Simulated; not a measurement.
**C₂H₂ClI: a spread of methods and bases**

How do the results and run time of C₂H₂ClI respond when the settings are drawn wide?

Method: the settings change from run to run; program: unnamed code, Gaussian basis.

## (1) The molecule

The structure was relaxed beforehand with PBE0-D4 in a triple-zeta def2 set. I takes a core potential in def2 sets; no spin-orbit term is included.

SMILES `C=C(Cl)I`, 6 atoms, charge 0, spin multiplicity 1.

Atoms are counted from 1 here; the program's logs count them from 0.

Bond lengths: C1–C2 1.322 Å, C1–H5 1.081 Å, C1–H6 1.083 Å, C2–Cl3 1.715 Å, C2–I4 2.084 Å. Angles: C2–C1–H5 120.9°, C2–C1–H6 120.3°, H5–C1–H6 118.8°, C1–C2–Cl3 122.4°, C1–C2–I4 122.2°, Cl3–C2–I4 115.3°.

## (2) r2SCAN/def2-TZVP

This run has charge +1, multiplicity 2, density fitting with def2-universal-jkfit, D3(BJ) with three-body dispersion.

The input, in.yaml:

```yaml
crystal:
  periodic: [false, false, false]
  atoms:
    - {symbol: C, position_ang: [0.677877, 0.329632, 0.312672]}
    - {symbol: C, position_ang: [-0.451140, -0.159901, -0.170485]}
    - {symbol: Cl, position_ang: [-1.971542, 0.581355, 0.115213]}
    - {symbol: I, position_ang: [-0.505787, -1.888123, -1.333858]}
    - {symbol: H, position_ang: [1.622837, -0.157969, 0.116183]}
    - {symbol: H, position_ang: [0.669755, 1.230905, 0.913974]}
basis:
  gaussian: {orbitals: def2-TZVP, fitting: {mean_field: def2-universal-jkfit}}
total_charge: 1
magnetization: {spin_polarized: true, initial_magnetization: 1}
hamiltonian: {xc: {name: r2SCAN}, dispersion: d3bjatm}
output: {forces: true}
```

Started as:

```console
dft run in.yaml --threads 2 --pin off --events-out ev --progress --plain --max-ram 4352MiB
```

The log of the run, shortened:

```text
Functional definition: r2SCAN
  name "r2SCAN"
  cite "Furness, Kaplan, Ning, Perdew & Sun, J. Phys. Chem. Lett. 11, 8208 (2020) doi:10.1021/acs.jpclett.0c02405"
  cite "Furness, Kaplan, Ning, Perdew & Sun, J. Phys. Chem. Lett. 11, 9248 (2020) doi:10.1021/acs.jpclett.0c03077"
  parent r2scan
[...]
532 factors; integrals over basis functions are off by at most 5.5e-1 eV
[...]
mean field -22722.50383199 eV, -835.0366139595 hartree, gradient 6.0e-5 eV, S^2 0.763975; 5 other end points of the search recorded, 0 dependent functions left out
[...]
reference -22722.50384445 eV, -835.0366144172 hartree; 28, 27 occupied and 133, 134 virtual orbitals, 532 factors
Total energy: -22722.54898814 eV, -835.0382734172 hartree
Atom 0 at     0.677877     0.329632     0.312672 Å, force     2.157467     0.798695     0.828117 eV/Å
Atom 1 at    -0.451140    -0.159901    -0.170485 Å, force    -3.396769    -1.108246    -1.209849 eV/Å
Atom 2 at    -1.971542     0.581355     0.115213 Å, force     0.830119    -0.199703    -0.018390 eV/Å
Atom 3 at    -0.505787    -1.888123    -1.333858 Å, force     0.256074     0.426616     0.320848 eV/Å
Atom 4 at     1.622837    -0.157969     0.116183 Å, force     0.124794    -0.006434     0.014572 eV/Å
Atom 5 at     0.669755     1.230905     0.913974 Å, force     0.028315     0.089071     0.064701 eV/Å
Dipole moment:     0.438711     0.417211     0.339419 e Å
```

Wall time 19 s (2 threads of Arm Neoverse V1, shared host); peak memory 0.3 GiB.

Largest force 3.772 eV/Å, ⟨S²⟩ 0.764.

## (3) r2SCANh/def2-mTZVP

in.yaml, as its differences from that of step 2:

```diff
@@ -10,6 +10,4 @@
 basis:
-  gaussian: {orbitals: def2-TZVP, fitting: {mean_field: def2-universal-jkfit}}
-total_charge: 1
-magnetization: {spin_polarized: true, initial_magnetization: 1}
-hamiltonian: {xc: {name: r2SCAN}, dispersion: d3bjatm}
+  gaussian: {orbitals: def2-mTZVP}
+hamiltonian: {xc: {name: r2SCANh}}
 output: {forces: true}
```

Same command.

The log of the run, shortened:

```text
Functional definition: r2SCANh
  name "r2SCANh"
  cite "Bursch, Neugebauer, Ehlert & Grimme, J. Chem. Phys. 156, 134105 (2022) doi:10.1063/5.0086040"
  cite "Furness, Kaplan, Ning, Perdew & Sun, J. Phys. Chem. Lett. 11, 8208 (2020) doi:10.1021/acs.jpclett.0c02405"
  cite "Furness, Kaplan, Ning, Perdew & Sun, J. Phys. Chem. Lett. 11, 9248 (2020) doi:10.1021/acs.jpclett.0c03077"
  parent r2scan
[...]
941 factors; integrals over basis functions are off by at most 9.9e-4 eV
[...]
mean field -22728.33431066 eV, -835.2508800983 hartree, gradient 1.8e-5 eV, S^2 0.000000; 0 other end points of the search recorded, 0 dependent functions left out
[...]
reference -22728.33431941 eV, -835.2508804201 hartree; 28, 28 occupied and 74, 74 virtual orbitals, 941 factors
Total energy: -22728.33431941 eV, -835.2508804201 hartree
Atom 0 at     0.677877     0.329632     0.312672 Å, force     0.075625     0.022615     0.022452 eV/Å
Atom 1 at    -0.451140    -0.159901    -0.170485 Å, force     0.477117    -0.016976     0.054194 eV/Å
Atom 2 at    -1.971542     0.581355     0.115213 Å, force    -0.556266     0.289682     0.117686 eV/Å
Atom 3 at    -0.505787    -1.888123    -1.333858 Å, force     0.009736    -0.298038    -0.197915 eV/Å
Atom 4 at     1.622837    -0.157969     0.116183 Å, force    -0.028157     0.035565     0.021788 eV/Å
Atom 5 at     0.669755     1.230905     0.913974 Å, force     0.021945    -0.032849    -0.018205 eV/Å
Dipole moment:     0.239995     0.055883     0.070294 e Å
```

Wall time 4.5 s (2 threads of Arm Neoverse V1, shared host).

Largest force 0.638 eV/Å, dipole 1.23 D.

## (4) revPBE0/x2c-TZVPPall

Set apart from the defaults: atoms shaken by 0.15 Å, a grid of angular degree 47, D3(BJ) dispersion.

The input, in.yaml:

```yaml
crystal:
  periodic: [false, false, false]
  atoms:
    - {symbol: C, position_ang: [0.790191, 0.527396, 0.239107]}
    - {symbol: C, position_ang: [-0.598193, -0.324416, -0.170746]}
    - {symbol: Cl, position_ang: [-1.888701, 0.851304, 0.202920]}
    - {symbol: I, position_ang: [-0.617835, -1.760204, -1.399353]}
    - {symbol: H, position_ang: [1.769394, -0.154530, 0.408173]}
    - {symbol: H, position_ang: [0.671995, 1.191085, 1.144925]}
basis:
  gaussian: {orbitals: x2c-TZVPPall, final_grid: {core_spheres: 20, valence_spheres: 16, degree: 47}}
hamiltonian: {xc: {name: revPBE0}, dispersion: d3bj}
output: {forces: true}
```

Launched as before.

The log of the run, shortened:

```text
Functional definition: revPBE0
  name "revPBE0"
  cite "Zhang & Yang, Phys. Rev. Lett. 80, 890 (1998) doi:10.1103/PhysRevLett.80.890"
  cite "Adamo & Barone, J. Chem. Phys. 110, 6158 (1999) doi:10.1063/1.478522"
  cite "Perdew, Burke & Ernzerhof, Phys. Rev. Lett. 77, 3865 (1996) doi:10.1103/PhysRevLett.77.3865"
[...]
1389 factors; their error is unknown
[...]
mean field -208289.57788729 eV, -7654.5008036111 hartree, gradient 7.7e-6 eV, S^2 0.000000; 0 other end points of the search recorded, 0 dependent functions left out
[...]
reference -208289.57791740 eV, -7654.5008047176 hartree; 42, 42 occupied and 150, 150 virtual orbitals, 1389 factors
Total energy: -208289.93907828 eV, -7654.5140771352 hartree
Relativity: scalar
Atom 0 at     0.790191     0.527396     0.239107 Å, force    -2.651242    -5.509607     0.886470 eV/Å
Atom 1 at    -0.598193    -0.324416    -0.170746 Å, force     5.769156     8.612546     4.491626 eV/Å
Atom 2 at    -1.888701     0.851304     0.202920 Å, force    -0.167655    -1.438130    -0.582102 eV/Å
Atom 3 at    -0.617835    -1.760204    -1.399353 Å, force    -0.449207    -2.824321    -2.331068 eV/Å
Atom 4 at     1.769394    -0.154530     0.408173 Å, force    -2.209566     1.492281    -1.054185 eV/Å
Atom 5 at     0.671995     1.191085     1.144925 Å, force    -0.291486    -0.332770    -1.410741 eV/Å
Dipole moment:     0.095977    -0.253299    -0.068693 e Å
```

It took 10 s on 2 threads of Arm Neoverse V1, shared host; peak memory 0.62 GiB.

Largest force 11.298 eV/Å, dipole 1.34 D.

## (5) B3LYP/def2-TZVPP

This run has a point charge of -1.00 e beside it, high accuracy.

The input, in.yaml:

```yaml
crystal:
  periodic: [false, false, false]
  atoms:
    - {symbol: C, position_ang: [0.677877, 0.329632, 0.312672]}
    - {symbol: C, position_ang: [-0.451140, -0.159901, -0.170485]}
    - {symbol: Cl, position_ang: [-1.971542, 0.581355, 0.115213]}
    - {symbol: I, position_ang: [-0.505787, -1.888123, -1.333858]}
    - {symbol: H, position_ang: [1.622837, -0.157969, 0.116183]}
    - {symbol: H, position_ang: [0.669755, 1.230905, 0.913974]}
basis:
  gaussian: {orbitals: def2-TZVPP, point_charges: [{charge: -1.00, position_ang: [6.488, -0.467, -0.429]}]}
hamiltonian: {xc: {name: B3LYP}}
accuracy: high
output: {forces: true}
```

The command is unchanged.

The log of the run, shortened:

```text
Functional definition: B3LYP
  name "B3LYP"
  cite "Stephens, Devlin, Chabalowski & Frisch, J. Phys. Chem. 98, 11623 (1994) doi:10.1021/j100096a001"
  cite "Becke, Phys. Rev. A 38, 3098 (1988) doi:10.1103/PhysRevA.38.3098"
  cite "Lee, Yang & Parr, Phys. Rev. B 37, 785 (1988) doi:10.1103/PhysRevB.37.785"
  cite "Vosko, Wilk & Nusair, Can. J. Phys. 58, 1200 (1980) doi:10.1139/p80-159"
[...]
3139 factors; integrals over basis functions are off by at most 6.0e-9 eV
[...]
mean field -22733.72336901 eV, -835.4489243400 hartree, gradient 2.6e-8 eV, S^2 0.000000; 0 other end points of the search recorded, 0 dependent functions left out
[...]
reference -22733.72340400 eV, -835.4489256257 hartree; 28, 28 occupied and 154, 154 virtual orbitals, 3139 factors
Total energy: -22733.72340400 eV, -835.4489256257 hartree
Atom 0 at     0.677877     0.329632     0.312672 Å, force     0.096356    -0.020692     0.013699 eV/Å
Atom 1 at    -0.451140    -0.159901    -0.170485 Å, force     0.449286     0.058642     0.107596 eV/Å
Atom 2 at    -1.971542     0.581355     0.115213 Å, force    -0.548538     0.281808     0.111675 eV/Å
Atom 3 at    -0.505787    -1.888123    -1.333858 Å, force    -0.013284    -0.354990    -0.239578 eV/Å
Atom 4 at     1.622837    -0.157969     0.116183 Å, force     0.021976     0.085993     0.036426 eV/Å
Atom 5 at     0.669755     1.230905     0.913974 Å, force     0.042904    -0.059211    -0.041818 eV/Å
Dipole moment:     0.427629     0.065480     0.083824 e Å
```

Run time: 20 s. Hardware: 2 threads of Arm Neoverse V1, shared host; peak memory 0.9 GiB.

Largest force 0.627 eV/Å, dipole 2.12 D.

## (6) SVWN5/ANO-RCC-VTZP

Options: multiplicity 3, restricted open-shell orbitals.

in.yaml, as its differences from that of step 5:

```diff
@@ -10,5 +10,4 @@
 basis:
-  gaussian: {orbitals: def2-TZVPP, point_charges: [{charge: -1.00, position_ang: [6.488, -0.467, -0.429]}]}
-hamiltonian: {xc: {name: B3LYP}}
-accuracy: high
-output: {forces: true}
+  gaussian: {orbitals: ANO-RCC-VTZP}
+magnetization: {spin_polarized: false, initial_magnetization: 2}
+hamiltonian: {xc: {name: SVWN5}}
```

The command is unchanged.

The log of the run, shortened:

```text
Functional definition: SVWN5
  name "SVWN5"
  cite "Dirac, Proc. Camb. Phil. Soc. 26, 376 (1930) doi:10.1017/S0305004100016108"
  cite "Slater, Phys. Rev. 81, 385 (1951) doi:10.1103/PhysRev.81.385"
  cite "Vosko, Wilk & Nusair, Can. J. Phys. 58, 1200 (1980) doi:10.1139/p80-159"
[...]
1463 factors; their error is unknown
[...]
mean field -208053.85937867 eV, -7645.8383081951 hartree, gradient 1.0e-5 eV, S^2 2.000000; 8 other end points of the search recorded, 0 dependent functions left out
reference -208053.85943954 eV, -7645.8383104321 hartree; 43, 41 occupied and 147, 149 virtual orbitals, 1463 factors
Total energy: -208053.85943954 eV, -7645.8383104321 hartree
Relativity: scalar
```

Wall time 30 s (2 threads of Arm Neoverse V1, shared host); peak memory 0.55 GiB.

## (7) rPW86-PBE/def2-mTZVP

in.yaml, as its differences from that of step 6:

```diff
@@ -10,4 +10,4 @@
 basis:
-  gaussian: {orbitals: ANO-RCC-VTZP}
-magnetization: {spin_polarized: false, initial_magnetization: 2}
-hamiltonian: {xc: {name: SVWN5}}
+  gaussian: {orbitals: def2-mTZVP}
+hamiltonian: {xc: {name: rPW86-PBE}}
+output: {forces: true}
```

Same command.

The log of the run, shortened:

```text
Functional definition: rPW86-PBE
  name "rPW86-PBE"
  cite "Murray, Lee & Langreth, J. Chem. Theory Comput. 5, 2754 (2009) doi:10.1021/ct900365q"
  cite "Perdew, Burke & Ernzerhof, Phys. Rev. Lett. 77, 3865 (1996) doi:10.1103/PhysRevLett.77.3865"
  parent pbe
[...]
998 factors; their error is unknown
[...]
mean field -22749.51765019 eV, -836.0293534677 hartree, gradient 2.1e-5 eV, S^2 0.000000; 0 other end points of the search recorded, 0 dependent functions left out
[...]
reference -22749.51774275 eV, -836.0293568693 hartree; 28, 28 occupied and 74, 74 virtual orbitals, 998 factors
Total energy: -22749.51774275 eV, -836.0293568693 hartree
Atom 0 at     0.677877     0.329632     0.312672 Å, force     0.439654     0.184259     0.181172 eV/Å
Atom 1 at    -0.451140    -0.159901    -0.170485 Å, force     0.341613    -0.043844     0.017635 eV/Å
Atom 2 at    -1.971542     0.581355     0.115213 Å, force    -1.021135     0.529908     0.214077 eV/Å
Atom 3 at    -0.505787    -1.888123    -1.333858 Å, force     0.003347    -0.778811    -0.520320 eV/Å
Atom 4 at     1.622837    -0.157969     0.116183 Å, force     0.163285    -0.012415     0.015843 eV/Å
Atom 5 at     0.669755     1.230905     0.913974 Å, force     0.073235     0.120904     0.091593 eV/Å
Dipole moment:     0.210632     0.045239     0.059132 e Å
```

Wall time 4.3 s (2 threads of Arm Neoverse V1, shared host).

Largest force 1.170 eV/Å, dipole 1.07 D.

## (8) HSE06/def2-TZVPP

Set apart from the defaults: charge -1, multiplicity 2, density fitting with def2-universal-jkfit, a point charge of 2.00 e beside it, D3(BJ) with three-body dispersion, the search for lower states set to full.

in.yaml, as its differences from that of step 7:

```diff
@@ -10,4 +10,6 @@
 basis:
-  gaussian: {orbitals: def2-mTZVP}
-hamiltonian: {xc: {name: rPW86-PBE}}
-output: {forces: true}
+  gaussian: {orbitals: def2-TZVPP, fitting: {mean_field: def2-universal-jkfit}, point_charges: [{charge: 2.00, position_ang: [5.681, -0.373, -0.827]}]}
+total_charge: -1
+magnetization: {spin_polarized: true, initial_magnetization: 1}
+hamiltonian: {xc: {name: HSE06}, dispersion: d3bjatm}
+scf: {lower_state_search: full}
```

The command is unchanged.

The log of the run, shortened:

```text
Functional definition: HSE06
  name "HSE06"
  cite "Heyd, Scuseria & Ernzerhof, J. Chem. Phys. 118, 8207 (2003) doi:10.1063/1.1564060"
  cite "Krukau, Vydrov, Izmaylov & Scuseria, J. Chem. Phys. 125, 224106 (2006) doi:10.1063/1.2404663"
  cite "Heyd & Scuseria, J. Chem. Phys. 120, 7274 (2004) doi:10.1063/1.1668634"
  cite "Ernzerhof & Perdew, J. Chem. Phys. 109, 3313 (1998) doi:10.1063/1.476928"
  cite "Perdew, Burke & Ernzerhof, Phys. Rev. Lett. 77, 3865 (1996) doi:10.1103/PhysRevLett.77.3865"
  parent pbe
[...]
  # The whole range is PBE's own exchange, as in plane waves. The composition of these papers is wPBEh.
[...]
532 factors; integrals over basis functions are off by at most 1.4e0 eV
532 factors; integrals over basis functions are off by at most 1.8e-7 eV
[...]
mean field -22728.26658678 eV, -835.2483912919 hartree, gradient 1.5e-5 eV, S^2 0.753029; 12 other end points of the search recorded, 0 dependent functions left out
reference -22728.26662281 eV, -835.2483926159 hartree; 29, 28 occupied and 153, 154 virtual orbitals, 532 factors
Total energy: -22728.39476741 eV, -835.2531018432 hartree
```

It took 45 s on 2 threads of Arm Neoverse V1, shared host; peak memory 0.77 GiB.

⟨S²⟩ 0.753.

## (9) B97M-V/def2-mTZVP

This run has a point charge of 0.50 e beside it.

The input, in.yaml:

```yaml
crystal:
  periodic: [false, false, false]
  atoms:
    - {symbol: C, position_ang: [0.677877, 0.329632, 0.312672]}
    - {symbol: C, position_ang: [-0.451140, -0.159901, -0.170485]}
    - {symbol: Cl, position_ang: [-1.971542, 0.581355, 0.115213]}
    - {symbol: I, position_ang: [-0.505787, -1.888123, -1.333858]}
    - {symbol: H, position_ang: [1.622837, -0.157969, 0.116183]}
    - {symbol: H, position_ang: [0.669755, 1.230905, 0.913974]}
basis:
  gaussian: {orbitals: def2-mTZVP, point_charges: [{charge: 0.50, position_ang: [4.691, -0.232, 0.987]}]}
hamiltonian: {xc: {name: B97M-V}}
output: {forces: true}
```

The command is unchanged.

The log of the run, shortened:

```text
Functional definition: B97M-V
  name "B97M-V"
  cite "Mardirossian & Head-Gordon, J. Chem. Phys. 142, 074111 (2015) doi:10.1063/1.4907719"
  cite "Becke, J. Chem. Phys. 107, 8554 (1997) doi:10.1063/1.475007"
  cite "Vydrov & Van Voorhis, J. Chem. Phys. 133, 244103 (2010) doi:10.1063/1.3521275"
  # Of w^i u^j: cxij and so on, Table III.
[...]
  gx(w, u) = cx00 + cx01*u + cx02*u^2 + (cx10 + cx11*u)*w
  gss(w, u) = css00 + css02*u^2 + css10*w + (css32*w^3 + css42*w^4)*u^2
  gos(w, u) = cos00 + cos01*u + cos03*u^3 + cos10*w + cos32*w^3*u^2
[...]
      + integral(e_c_pw_mod_opposite_spin*gos(b97_w_opposite, b97_u_opposite)) + vv10(b, c)
998 factors; their error is unknown
[...]
mean field -22724.27984933 eV, -835.1018813927 hartree, gradient 1.8e-5 eV, S^2 0.000000; 0 other end points of the search recorded, 0 dependent functions left out
[...]
reference -22724.27989873 eV, -835.1018832083 hartree; 28, 28 occupied and 74, 74 virtual orbitals, 998 factors
Total energy: -22724.27989873 eV, -835.1018832083 hartree
Atom 0 at     0.677877     0.329632     0.312672 Å, force     0.057429     0.180476     0.145163 eV/Å
Atom 1 at    -0.451140    -0.159901    -0.170485 Å, force     0.348505    -0.082840    -0.003801 eV/Å
Atom 2 at    -1.971542     0.581355     0.115213 Å, force    -0.361777     0.240911     0.109839 eV/Å
Atom 3 at    -0.505787    -1.888123    -1.333858 Å, force     0.025712    -0.261994    -0.171584 eV/Å
Atom 4 at     1.622837    -0.157969     0.116183 Å, force    -0.132009     0.035178    -0.013471 eV/Å
Atom 5 at     0.669755     1.230905     0.913974 Å, force     0.043399    -0.105451    -0.071419 eV/Å
Dipole moment:     0.040174     0.008595     0.001611 e Å
```

Run time: 7.5 s. Hardware: 2 threads of Arm Neoverse V1, shared host.

Largest force 0.448 eV/Å, dipole 0.20 D.

## (10) All runs side by side

| level | charge | multiplicity | geometry | functions | energy (eV) | time |
| --- | --- | --- | --- | --- | --- | --- |
| r2SCAN/def2-TZVP | 1 | 2 | relaxed | 161 | -22722.549 | 19 s |
| r2SCANh/def2-mTZVP | 0 | 1 | relaxed | 102 | -22728.334 | 4.5 s |
| revPBE0/x2c-TZVPPall | 0 | 1 | shaken | 192 | -208289.939 | 10 s |
| B3LYP/def2-TZVPP | 0 | 1 | relaxed, point charge | 182 | -22733.723 | 20 s |
| SVWN5/ANO-RCC-VTZP | 0 | 3 | relaxed | 190 | -208053.859 | 30 s |
| rPW86-PBE/def2-mTZVP | 0 | 1 | relaxed | 102 | -22749.518 | 4.3 s |
| HSE06/def2-TZVPP | -1 | 2 | relaxed, point charge | 182 | -22728.395 | 45 s |
| B97M-V/def2-mTZVP | 0 | 1 | relaxed, point charge | 102 | -22724.280 | 7.5 s |

## (11) What came out

| quantity | value |
| --- | --- |
| runs | 8 |
| quickest | rPW86-PBE/def2-mTZVP, 4.3 s |
| slowest | HSE06/def2-TZVPP, 45 s |
| spread of total energies, same state and geometry | 21.2 eV |
| dipole, same state and geometry | 1.07 to 1.23 D |

**Reading.** HSE06/def2-TZVPP took 10 times as long as rPW86-PBE/def2-mTZVP. The jobs differ in tasks and options as well as level. The totals spread over 21 eV; they can't be compared across methods or bases. At the PBE0-D4/def2-TZVP geometry and in the same state, runs without warnings or point charges leave forces up to 1.17 eV/Å (rPW86-PBE/def2-mTZVP), against 11.3 eV/Å where the atoms were moved.
